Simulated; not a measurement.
# WSe2: interstitial Si, part 2 of 4

What does interstitial Si do to the electrons of WSe2 (P-6m2 host)? The defect is relaxed in a supercell and its densities are compared with the perfect crystal's.

DFT PBE, scalar-relativistic, plane waves, PAW.

### 4 The neutral defect

input.yaml

```yaml
crystal:
  lattice:
    - [-6.635875, 11.493672, 1.0e-06]
    - [6.635876, 11.493672, 2.0e-06]
    - [1.658969, 2.873418, -16.658142]
  atoms:
    - { symbol: W, position: [0.5040231946, -0.0021548508, -2.82491e-05] }
    - { symbol: W, position: [0.5039902011, 0.2481780601, -4.57153e-05] }
    - { symbol: W, position: [0.7500652287, -4.66351e-05, -3.32952e-05] }
    - { symbol: W, position: [-0.0017074882, -0.0020601427, -3.97315e-05] }
    - { symbol: W, position: [-0.0005382583, 0.2493939995, -6.11062e-05] }
    - { symbol: W, position: [-0.0005124275, 0.5012327677, -3.79238e-05] }
    - { symbol: W, position: [-0.0017434412, 0.7538520117, -4.0651e-05] }
    - { symbol: W, position: [0.2480496169, 0.0041741336, -6.32152e-05] }
    - { symbol: W, position: [0.2514275323, 0.2493121188, -3.46782e-05] }
    - { symbol: W, position: [0.2480923137, 0.4979909266, -5.90864e-05] }
    - { symbol: W, position: [0.5172455262, 0.4659234499, -4.59509e-05], spin: 0.2 }
    - { symbol: W, position: [0.5170943297, 0.7671518366, -6.11968e-05], spin: 0.2 }
    - { symbol: W, position: [0.748114352, 0.2482002553, -1.94187e-05] }
    - { symbol: W, position: [0.7542141722, 0.4980322234, -7.64073e-05] }
    - { symbol: W, position: [0.7479978171, 0.7538611647, -1.70312e-05] }
    - { symbol: W, position: [0.2159863133, 0.7672002516, -3.6788e-06], spin: 0.2 }
    - { symbol: Se, position: [0.8330530717, 0.1081883437, 0.8990843006] }
    - { symbol: Se, position: [0.3345022756, 0.1086861821, 0.8993730437] }
    - { symbol: Se, position: [0.3344432157, 0.3572696022, 0.8993942751] }
    - { symbol: Se, position: [0.331275364, 0.6059872732, 0.9009527534] }
    - { symbol: Se, position: [0.5841131593, 0.1081998283, 0.8990564231] }
    - { symbol: Se, position: [0.59003814, 0.3474785, 0.8908114908] }
    - { symbol: Se, position: [0.8336436086, 0.3573118449, 0.8993709309] }
    - { symbol: Se, position: [0.8337013439, 0.609515561, 0.8993714269] }
    - { symbol: Se, position: [0.8330712436, 0.8592320479, 0.8990545476] }
    - { symbol: Se, position: [0.0822009948, 0.1087150038, 0.8993768442] }
    - { symbol: Se, position: [0.0834922325, 0.3582727222, 0.9001335384] }
    - { symbol: Se, position: [0.0822335074, 0.6094618016, 0.8993936182] }
    - { symbol: Se, position: [0.0703112859, 0.8671705269, 0.8908149723] }
    - { symbol: Se, position: [0.3312407304, 0.8624659765, 0.9009421961] }
    - { symbol: Se, position: [0.5877499097, 0.606019943, 0.9009442748] }
    - { symbol: Se, position: [0.5900232066, 0.8671839632, 0.8907592722] }
    - { symbol: Se, position: [0.8330577744, 0.0577425794, 0.1008500397] }
    - { symbol: Se, position: [0.3344782015, 0.0583927753, 0.1005438762] }
    - { symbol: Se, position: [0.3344402893, 0.3070023975, 0.1005123283] }
    - { symbol: Se, position: [0.3313005725, 0.556438534, 0.0989622198] }
    - { symbol: Se, position: [0.5841043379, 0.0577594973, 0.1008646317] }
    - { symbol: Se, position: [0.590016418, 0.2929156903, 0.1091112585] }
    - { symbol: Se, position: [0.833661794, 0.3070592052, 0.1005248053] }
    - { symbol: Se, position: [0.8337018334, 0.559181144, 0.1005409708] }
    - { symbol: Se, position: [0.8330726123, 0.8087770707, 0.1008781947] }
    - { symbol: Se, position: [0.0822150214, 0.0584372639, 0.10051509] }
    - { symbol: Se, position: [0.0834807757, 0.308348866, 0.0997796508] }
    - { symbol: Se, position: [0.0822515227, 0.5591760623, 0.1005125622] }
    - { symbol: Se, position: [0.0702445968, 0.812628855, 0.1091288485] }
    - { symbol: Se, position: [0.3312921845, 0.8129936931, 0.0989756022] }
    - { symbol: Se, position: [0.5878033704, 0.5565252328, 0.0989552811] }
    - { symbol: Se, position: [0.5899884371, 0.8125657846, 0.1091658246] }
    - { symbol: Si, position: [0.4167676659, 0.6666958994, -4.8209e-06], spin: 0.2 }
magnetization:
  spin_polarized: true
basis:
  ecutwfc: 420
  fft_grid_basis: typed
kpoints:
  mp_grid: { grid: [1, 1, 1] }
hamiltonian:
  xc: pbe
  pseudopotentials: { kind: paw }
scf:
  occupations: { method: gaussian, width: 0.05 }
output:
  forces: true
  stress: false
  eigenvalues: true
  bader: true
  write_density: true
  volumetric_format: npy
  populations: true
```

Started as:

```
> dft run input.yaml --threads 8 --pin off --max-ram 16384MiB --backend cpu --events-out ev --progress --plain --runs-dir out
```

What it wrote:

```text
Warning: RAYON_NUM_THREADS=8 ignored (pool sized by the plan → 8); use --threads N
Engine: dft, aarch64-unknown-linux-gnu
Pseudopotentials: kind: paw
Pseudopotential: W, paw, valence charge 14, recommended cutoff 420 eV (normal), W.paw
Pseudopotential: Se, paw, valence charge 16, recommended cutoff 420 eV (normal), Se.paw
Pseudopotential: Si, paw, valence charge 4, recommended cutoff 420 eV (normal), Si.paw
Functional definition: PBE
  parameter kappa = 0.804
  parameter beta = 0.06672455060314922
  exchange = pbe_x(kappa = kappa, mu = beta*pi^2/3)
  correlation = pbe_c(beta = beta)
Crystal: 49 atoms, lattice volume = 2541.052 Å³
Basis set: ecut = 420 eV, 49711 PW (Γ), exchange–correlation on 180×180×240 points (8 copies of the dense FFT grid, shifted against one another)
Bands: 445, of which v1, the nominal top of the filled ones, is band 370 counted from 1 (369 counted from 0)
Symmetry: 1 space group operations
Space group: P1 (ITA 1), of the structure as read, at distance tolerance 1.4e-4 Å
Magnetic group: BNS 1.1 (UNI 1), of the structure as read, at distance tolerance 1.4e-4 Å
k-points: 1
Non-local potential: W, projectors of the file, l = 0: 3, l = 1: 2, l = 2: 2, l = 3: 1
Non-local potential: Se, projectors of the file, l = 0: 2, l = 1: 2, l = 2: 3, l = 3: 1
Non-local potential: Si, projectors of the file, l = 0: 2, l = 1: 2, l = 2: 2
PAW form: soft (Blöchl's): semilocal exchange-correlation on the pseudo side does not see the compensation charge
PAW one-centre angular grid: W, 590 points (default); XC on 64 Gauss nodes
PAW one-centre angular grid: Se, 590 points (default); XC on 64 Gauss nodes
PAW one-centre angular grid: Si, 110 points (default); XC on 64 Gauss nodes
Initial density: superposition of atomic densities (neutral atoms: chi_scale 0, normalization atom)
Starting moments: Σ|m| = 0.8 μB on 4 of 49 sites
Initial wavefunctions: pseudopotential atomic-orbital guess
Functional: x = pbe(κ = 0.804, μ = 0.2195149727645171), c = pbe(β = 0.06672455060314922)
iter 1 solved again at ethr=2.63e-3 eV; its pass at ethr=3.10e-3 eV (dr2=1.94e1 eV) is discarded
SCF iter   1: F=—  HF=-341828.832357 eV  |F-HF|=—  |Δ(HF+E_count)|=         —  Δρ=1.11e-2 (↑1.11e-2 ↓1.11e-2)  dr2=1.96e1  dr2_m=2.25e-2  M=0.000 μB ∫|m|=0.156 μB  β_m=0.30  ethr=2.63e-3  ⟨swp⟩=2.0  Hψ=4696  notcnv=0
Mixer restart at iter 1: flushing history
preconditioner: auto → Resta (q_TF=auto, 2.221 Å⁻¹)  ε∞=3.1  [insulator: Δε(μ)=1.897 eV  Ē_g=8.783 eV  σ=0.050 eV  W_gap=1.00  n_scr=468 (ndim 8)  ℏωp=12.6 eV  f_vac=0.590  D(μ)=0.00/eV (n_scr^D=0)  ε∞_Penn≈3.1  vacuum switching on, ρ_ref=5.6e-3 e/Å³]
spin=Collinear: Resta preconditioning applied to the charge; magnetization (m = ρ↑ − ρ↓) channel mixes plain (no charge-response kernel on spin).
[... 12 lines left out ...]
SCF iter  14: F=—  HF=-341827.262255 eV  |F-HF|=—  |Δ(HF+E_count)|=   4.77e-9  Δρ=9.72e-7 (↑9.31e-7 ↓9.72e-7)  dr2=1.10e-7  dr2_m=1.92e-10  M=0.000 μB ∫|m|=0.000 μB  β_m=0.58  ethr=2.99e-10  ⟨swp⟩=2.0  Hψ=964  notcnv=0  defer=123
SCF iter  15: F=—  HF=-341827.262255 eV  |F-HF|=—  |Δ(HF+E_count)|=   1.09e-7  Δρ=6.03e-7 (↑6.03e-7 ↓6.00e-7)  dr2=1.07e-7  dr2_m=3.69e-11  M=0.000 μB ∫|m|=0.000 μB  β_m=0.52  ethr=1.48e-11  ⟨swp⟩=2.0  Hψ=1182  notcnv=0  defer=123
SCF iter  16: F=-341827.262255 eV  HF=-341827.262255 eV  |F-HF|=1.34e-8  |Δ(HF+E_count)|=   7.22e-9  Δρ=2.39e-7 (↑2.39e-7 ↓2.39e-7)  dr2=1.93e-8  dr2_m=1.09e-11  M=0.000 μB ∫|m|=0.000 μB  ethr=1.35e-11  ⟨swp⟩=12.0  Hψ=3793  notcnv=0
SCF 1 converged in 16 iterations: F = -341827.262255 eV  dr2 = 1.93e-8
iteration 16: the least curvature of the free energy that was read at this close is 0.541 (0.636 in the run's own bands): not negative
WARN: the starting moments were not kept: the SCF closed with an absolute magnetisation of 2.4e-5 μB, where they sum to 0.8 μB in size (4 sites). That is at most 0.1 of that sum. Measured as dr2_m measures the in/out step, that magnetisation stands 7.4e-12 eV from none, at or under the dr2_threshold of 1.0e-7 eV: it is no larger than a step whose dr2_m would equal this threshold. The system may hold no moment; this SCF shows only that its start led to no more than that. To try another start: raise the starting moments (crystal.atoms[].spin, magnetization.per_species, magnetization.initial_magnetization, or on a non-collinear deck that types none of these the spinor_matrix: blocks that start its atoms; where the total moment is fixed, keep their sum and leave initial_magnetization as it is; typed ones take the place of any that the run laid by itself, positive ones on a crystal's lanthanoids without a Hubbard term where scf.initial_density.shell_occupations: [] is typed) or, if the notice of its spin-set hold's release reads "site moments contracting" or "site moments show no strong build", lengthen the hold (scf.mixing.spin_hold: { on: { confirm: 4 } }). Each may lead to a state that holds a moment. A second SCF, from the converged charge density, with the starting moments and any scf.initial_density.shell_occupations laid on it anew, would have followed, and was not run: the deck does not ask for one (magnetization.retry_lost_moments is false, the default). To let it run, set magnetization.retry_lost_moments: true and run the deck again, where that key's refused combinations let it; where memory then withholds it, that run's warning says so.
SCF converged after 16 iterations
Magnetization: 0.0000 μB (370.0000 up, 370.0000 down)
Absolute magnetization: 0.0000 μB (∫|ρ↑−ρ↓|, with the PAW one-centre terms)
Spin contamination: 0.0000 ħ² per cell (⟨S²⟩ above its minimum at these occupations)
Per-site moments (μB) at R_I (Å): [(-1.0745186679514622e-7, 1.0461509895277548), (-1.1082189783342832e-7, 1.0461133166597314), (3.6698500623158037e-7, 1.048720071571086), (-1.1062948881265066e-7, 1.0461393103728232), (6.591199630358716e-7, 1.0466924449288237), (6.580141143431243e-7, 1.0466488283431794), (-1.1769084186284341e-7, 1.046080479908238), (-1.7963088023115146e-6, 1.0418996123217013), (6.607628624790179e-7, 1.0466078957315026), (-1.7983280887683695e-6, 1.0417830370003616), (7.731988696509737e-7, 0.9519392537618077), (7.772015202541378e-7, 0.9518716702719545), (-1.1822681662142493e-7, 1.046106988442064), (-1.7866203554542242e-6, 1.0418579187520614), (-1.201953505954189e-7, 1.046142403495519), (7.838806615853791e-7, 0.9519327228025398), (1.2367873800976599e-8, 1.0461393103728232), (1.277540414380319e-7, 1.046667670222863), (1.297218358710613e-7, 1.0467718593626565), (-2.753066463217569e-8, 1.0417830370003616), (1.2067279636633425e-8, 1.0461133166597314), (-5.160246014667115e-8, 1.0197255088041972), (1.3039065884616497e-7, 1.046714257717731), (1.2934600140342602e-7, 1.0467041734779228), (1.481960168159578e-8, 1.046080479908238), (1.2984611429713307e-7, 1.0466924449288237), (-1.6859202399389833e-7, 1.0508854899608426), (1.2984753253318962e-7, 1.0467691092476223), (-5.4682700019743826e-8, 1.0197434849965832), (-2.682143628352615e-8, 1.0418996123217013), (-2.9308647590098838e-8, 1.0418579187520614), (-5.565629639039172e-8, 1.0197054698367345), (1.4668837373294598e-8, 1.046106988442064), (1.2842832377629995e-7, 1.0466078957315026), (1.314831694994286e-7, 1.0466960659120665), (-2.5856617439368892e-8, 1.0418556211857253), (1.0143396720300297e-8, 1.0461289209858433), (-5.241856540221151e-8, 1.0197607533276543), (1.3216930891886473e-7, 1.046730794268703), (1.294209906958506e-7, 1.0466488283431794), (1.507947177469648e-8, 1.0461394798527124), (1.309850348131806e-7, 1.0467323872020748), (-1.6992213603579198e-7, 1.0508807162931164), (1.311343875397777e-7, 1.04673017297189), (-5.5542589205926357e-8, 1.0197109063897183), (-2.7941403118693908e-8, 1.0419686919294953), (-3.11732523690368e-8, 1.0419009559243007), (-5.5675208679099276e-8, 1.0197807210519902), (5.118932838261032e-8, 0.9518716702719545)]
Free energy (F): -341827.262255 eV
Harris-Foulkes:  -341827.262255 eV  (|F-HF|=1.34e-8)
Internal energy: -341827.262255 eV  (E = F + TS)
E sigma→0 (E₀):  -341827.262255 eV
Fermi energy:    2.734400 eV
--- Per-component energies (eV) ---
  E_band       = -21437.320774
  E_kinetic    = 11066.620011
  E_local      = -511792.832402  (includes V_loc(G=0)·N_el)
  E_nonlocal   = -19007.402840
  E_hartree    = 250168.917785
  E_xc         = -7673.632454
  E_vxc        = -7026.551777  (∫ρ·V_xc dr)
  E_paw        = -198684.612597  (= ΣΔE_a)
  E_vpaw       = 4985.048729  (= ΣTr[D̂ρ^β])
  E_aug_tail   = -0.019888  (compensation charges beyond the density's cutoff)
  E_ewald      = 134095.700131
  E_smearing   = -0.000000  (= −TS)
  E_closure    = 0.000000  (closes the sum)
  Σ components = -341827.262255   (vs F -341827.262255, Δ=0.00e0)
--- Forces (eV/Å), atoms counted from 1 ---
  atom   1  W      0.04793139     0.01124655     0.00329410
  atom   2  W      0.01794525    -0.02677887    -0.00087162
  atom   3  W      0.00127935     0.00851676     0.00096580
  atom   4  W      0.02634825     0.02847669    -0.00052991
  atom   5  W     -0.00042181     0.00369557    -0.00280294
  atom   6  W     -0.00035361     0.00787579     0.00186461
  atom   7  W     -0.01778825    -0.01798612    -0.00120339
  atom   8  W     -0.00501134    -0.00531566    -0.00394192
  atom   9  W      0.00852649     0.00470412     0.00283261
  atom  10  W     -0.00003275    -0.00981105    -0.00348028
  atom  11  W     -0.00353783    -0.01623362    -0.00118203
  atom  12  W     -0.01032008     0.01489543    -0.00372210
  atom  13  W     -0.01399393     0.01817690     0.00557588
  atom  14  W     -0.00534542    -0.00284310    -0.00545443
  atom  15  W     -0.03872236     0.00910841     0.00593723
  atom  16  W     -0.00360422    -0.02855911     0.00658769
  atom  17  Se    -0.00090206    -0.00197466     0.00416556
  atom  18  Se     0.00120021    -0.00019081    -0.00379462
  atom  19  Se    -0.00161715    -0.00033098    -0.00282065
  atom  20  Se     0.00026801    -0.00010213    -0.01263757
  atom  21  Se    -0.00624676     0.00263271     0.00282785
  atom  22  Se     0.00120474     0.00317565     0.01063209
  atom  23  Se    -0.00280530     0.00067683    -0.00346107
  atom  24  Se    -0.00041609    -0.00210191    -0.00408291
  atom  25  Se     0.00549307     0.00170748     0.00174620
  atom  26  Se     0.00206729     0.00000439    -0.00292368
  atom  27  Se    -0.00032429    -0.00245519     0.00296136
  atom  28  Se    -0.00005898    -0.00109625    -0.00306149
  atom  29  Se    -0.00081334     0.00092988     0.01071634
  atom  30  Se     0.00564934     0.00474369    -0.00999003
  atom  31  Se    -0.00520084     0.00180470    -0.00822182
  atom  32  Se    -0.00008544    -0.00293342     0.01048300
  atom  33  Se    -0.00098768    -0.00143909    -0.00521804
  atom  34  Se     0.00079961    -0.00020719     0.00419695
  atom  35  Se    -0.00127244    -0.00022940     0.00287877
  atom  36  Se     0.00146376    -0.00112582     0.01003908
  atom  37  Se    -0.00630910     0.00283175    -0.00493016
  atom  38  Se     0.00136799     0.00382279    -0.01077732
  atom  39  Se    -0.00278442    -0.00088113     0.00396905
  atom  40  Se     0.00038576    -0.00198342     0.00429641
  atom  41  Se     0.00506065     0.00198802    -0.00357291
  atom  42  Se     0.00267545    -0.00016599     0.00361631
  atom  43  Se    -0.00011388    -0.00208161    -0.00215643
  atom  44  Se    -0.00021288    -0.00166841     0.00259679
  atom  45  Se    -0.00346329     0.00235644    -0.01216021
  atom  46  Se     0.00716402     0.00140854     0.00942838
  atom  47  Se    -0.00452360    -0.00152301     0.00979115
  atom  48  Se    -0.00042648    -0.00187673    -0.00985211
  atom  49  Si     0.00086558    -0.00288401     0.00144594
  max |Σ_I F_I| component: 5.85e-7 eV/Å
--- Band table (eV) ---
[... 2 lines left out ...]
--- Löwdin populations: 49 sites ---
  site symbol       q [e]    m [muB]
     0      W     13.6142    -0.0000
     1      W     13.6141    -0.0000
     2      W     13.6073     0.0000
     3      W     13.6141    -0.0000
     4      W     13.6051     0.0000
     5      W     13.6052     0.0000
     6      W     13.6142    -0.0000
     7      W     13.5952    -0.0000
     8      W     13.6051     0.0000
     9      W     13.5952    -0.0000
    10      W     13.6938     0.0000
    11      W     13.6941     0.0000
    12      W     13.6141    -0.0000
    13      W     13.5952    -0.0000
    14      W     13.6142    -0.0000
    15      W     13.6939     0.0000
    16     Se     16.0809     0.0000
    17     Se     16.0977     0.0000
    18     Se     16.0978     0.0000
    19     Se     16.0804    -0.0000
    20     Se     16.0809     0.0000
    21     Se     16.0936    -0.0000
    22     Se     16.0978     0.0000
    23     Se     16.0977     0.0000
    24     Se     16.0808     0.0000
    25     Se     16.0978     0.0000
    26     Se     16.0948    -0.0000
    27     Se     16.0977     0.0000
    28     Se     16.0935    -0.0000
    29     Se     16.0804    -0.0000
    30     Se     16.0804    -0.0000
    31     Se     16.0935    -0.0000
    32     Se     16.0809     0.0000
    33     Se     16.0977     0.0000
    34     Se     16.0978     0.0000
    35     Se     16.0803    -0.0000
    36     Se     16.0809     0.0000
    37     Se     16.0936    -0.0000
    38     Se     16.0978     0.0000
    39     Se     16.0977     0.0000
    40     Se     16.0808     0.0000
    41     Se     16.0978     0.0000
    42     Se     16.0948    -0.0000
    43     Se     16.0977     0.0000
    44     Se     16.0936    -0.0000
    45     Se     16.0803    -0.0000
    46     Se     16.0803    -0.0000
    47     Se     16.0935    -0.0000
    48     Si      3.7047     0.0000
  spilling = 0.004634 (of n_electrons = 740.000000)
--- Bader charges: 49 sites ---
  site symbol  charge [e]  shift [e]    m [muB]
     0      W      1.0387     0.0021     0.0000
     1      W      1.0390     0.0021     0.0000
     2      W      1.0855     0.0022     0.0000
     3      W      1.0391     0.0021     0.0000
     4      W      1.0915     0.0023     0.0000
     5      W      1.0914     0.0023     0.0000
     6      W      1.0389     0.0021     0.0000
     7      W      1.1148     0.0024     0.0000
     8      W      1.0914     0.0023     0.0000
     9      W      1.1149     0.0024     0.0000
    10      W      0.5726     0.0107     0.0000
    11      W      0.5721     0.0106     0.0000
    12      W      1.0391     0.0021     0.0000
    13      W      1.1148     0.0024     0.0000
    14      W      1.0387     0.0021     0.0000
    15      W      0.5721     0.0106     0.0000
    16     Se     -0.5309     0.0012     0.0000
    17     Se     -0.5459     0.0011     0.0000
    18     Se     -0.5460     0.0011     0.0000
    19     Se     -0.5152     0.0008     0.0000
    20     Se     -0.5307     0.0012     0.0000
    21     Se     -0.5341     0.0013     0.0000
    22     Se     -0.5460     0.0011     0.0000
    23     Se     -0.5459     0.0011     0.0000
    24     Se     -0.5307     0.0012     0.0000
    25     Se     -0.5460     0.0011     0.0000
    26     Se     -0.5433     0.0011     0.0000
    27     Se     -0.5460     0.0011     0.0000
    28     Se     -0.5341     0.0013     0.0000
    29     Se     -0.5153     0.0008     0.0000
    30     Se     -0.5153     0.0008     0.0000
    31     Se     -0.5339     0.0013     0.0000
    32     Se     -0.5309     0.0012     0.0000
    33     Se     -0.5458     0.0011     0.0000
    34     Se     -0.5459     0.0011     0.0000
    35     Se     -0.5154     0.0008     0.0000
    36     Se     -0.5308     0.0012     0.0000
    37     Se     -0.5341     0.0013     0.0000
    38     Se     -0.5460     0.0011     0.0000
    39     Se     -0.5458     0.0011     0.0000
    40     Se     -0.5308     0.0012     0.0000
    41     Se     -0.5459     0.0011     0.0000
    42     Se     -0.5433     0.0011     0.0000
    43     Se     -0.5460     0.0011     0.0000
    44     Se     -0.5341     0.0013     0.0000
    45     Se     -0.5153     0.0008     0.0000
    46     Se     -0.5153     0.0008     0.0000
    47     Se     -0.5339     0.0013     0.0000
    48     Si      1.4639     0.0380     0.0000
  estimated error of the sums over rays = 8.8e-4 e
```

It took 6.7 min on 8 threads of Arm Neoverse N1, shared host; peak memory 5.8 GiB.

Density of the defect cell less that of the perfect one in a lattice plane of the grid's cell (edges 13.27 and 13.27 Å, at 1.000 of the third edge), which holds W and Si.

Ten even steps from ' ' (-2.90 e/Å³) to '@' (3.28 e/Å³):
```
++==========----==========++++==================
================================================
========++++==========++++======================
++====++@@**--========--##%%++====++++========++
========##++**  ======  ****##==================
==--======++::  ========..::++========--========
==================++============================
====================++++========================
======================  ..======================
==========++==========::##::======--==++========
============++========++%%##**========++++======
========================++##**==================
================================================
================================================
==========================++======++============
==========================++========++==========
================================================
================================================
==========++++==================================
==========================++==================++
```
Columns run along the first of these edges and rows up along the second, over one cell in 24 and 20 even steps from the bottom left corner. Atoms in the plane (fractional): W at (0.50, 1.00), W at (0.50, 0.25), W at (0.75, 1.00), W at (1.00, 1.00), W at (1.00, 0.25), W at (1.00, 0.50), W at (1.00, 0.75), W at (0.25, 0.00), W at (0.25, 0.25), W at (0.25, 0.50), W at (0.52, 0.47), W at (0.52, 0.77), W at (0.75, 0.25), W at (0.75, 0.50), W at (0.75, 0.75), W at (0.22, 0.77), Si at (0.42, 0.67).

(Part 2 of 4 ends here.)
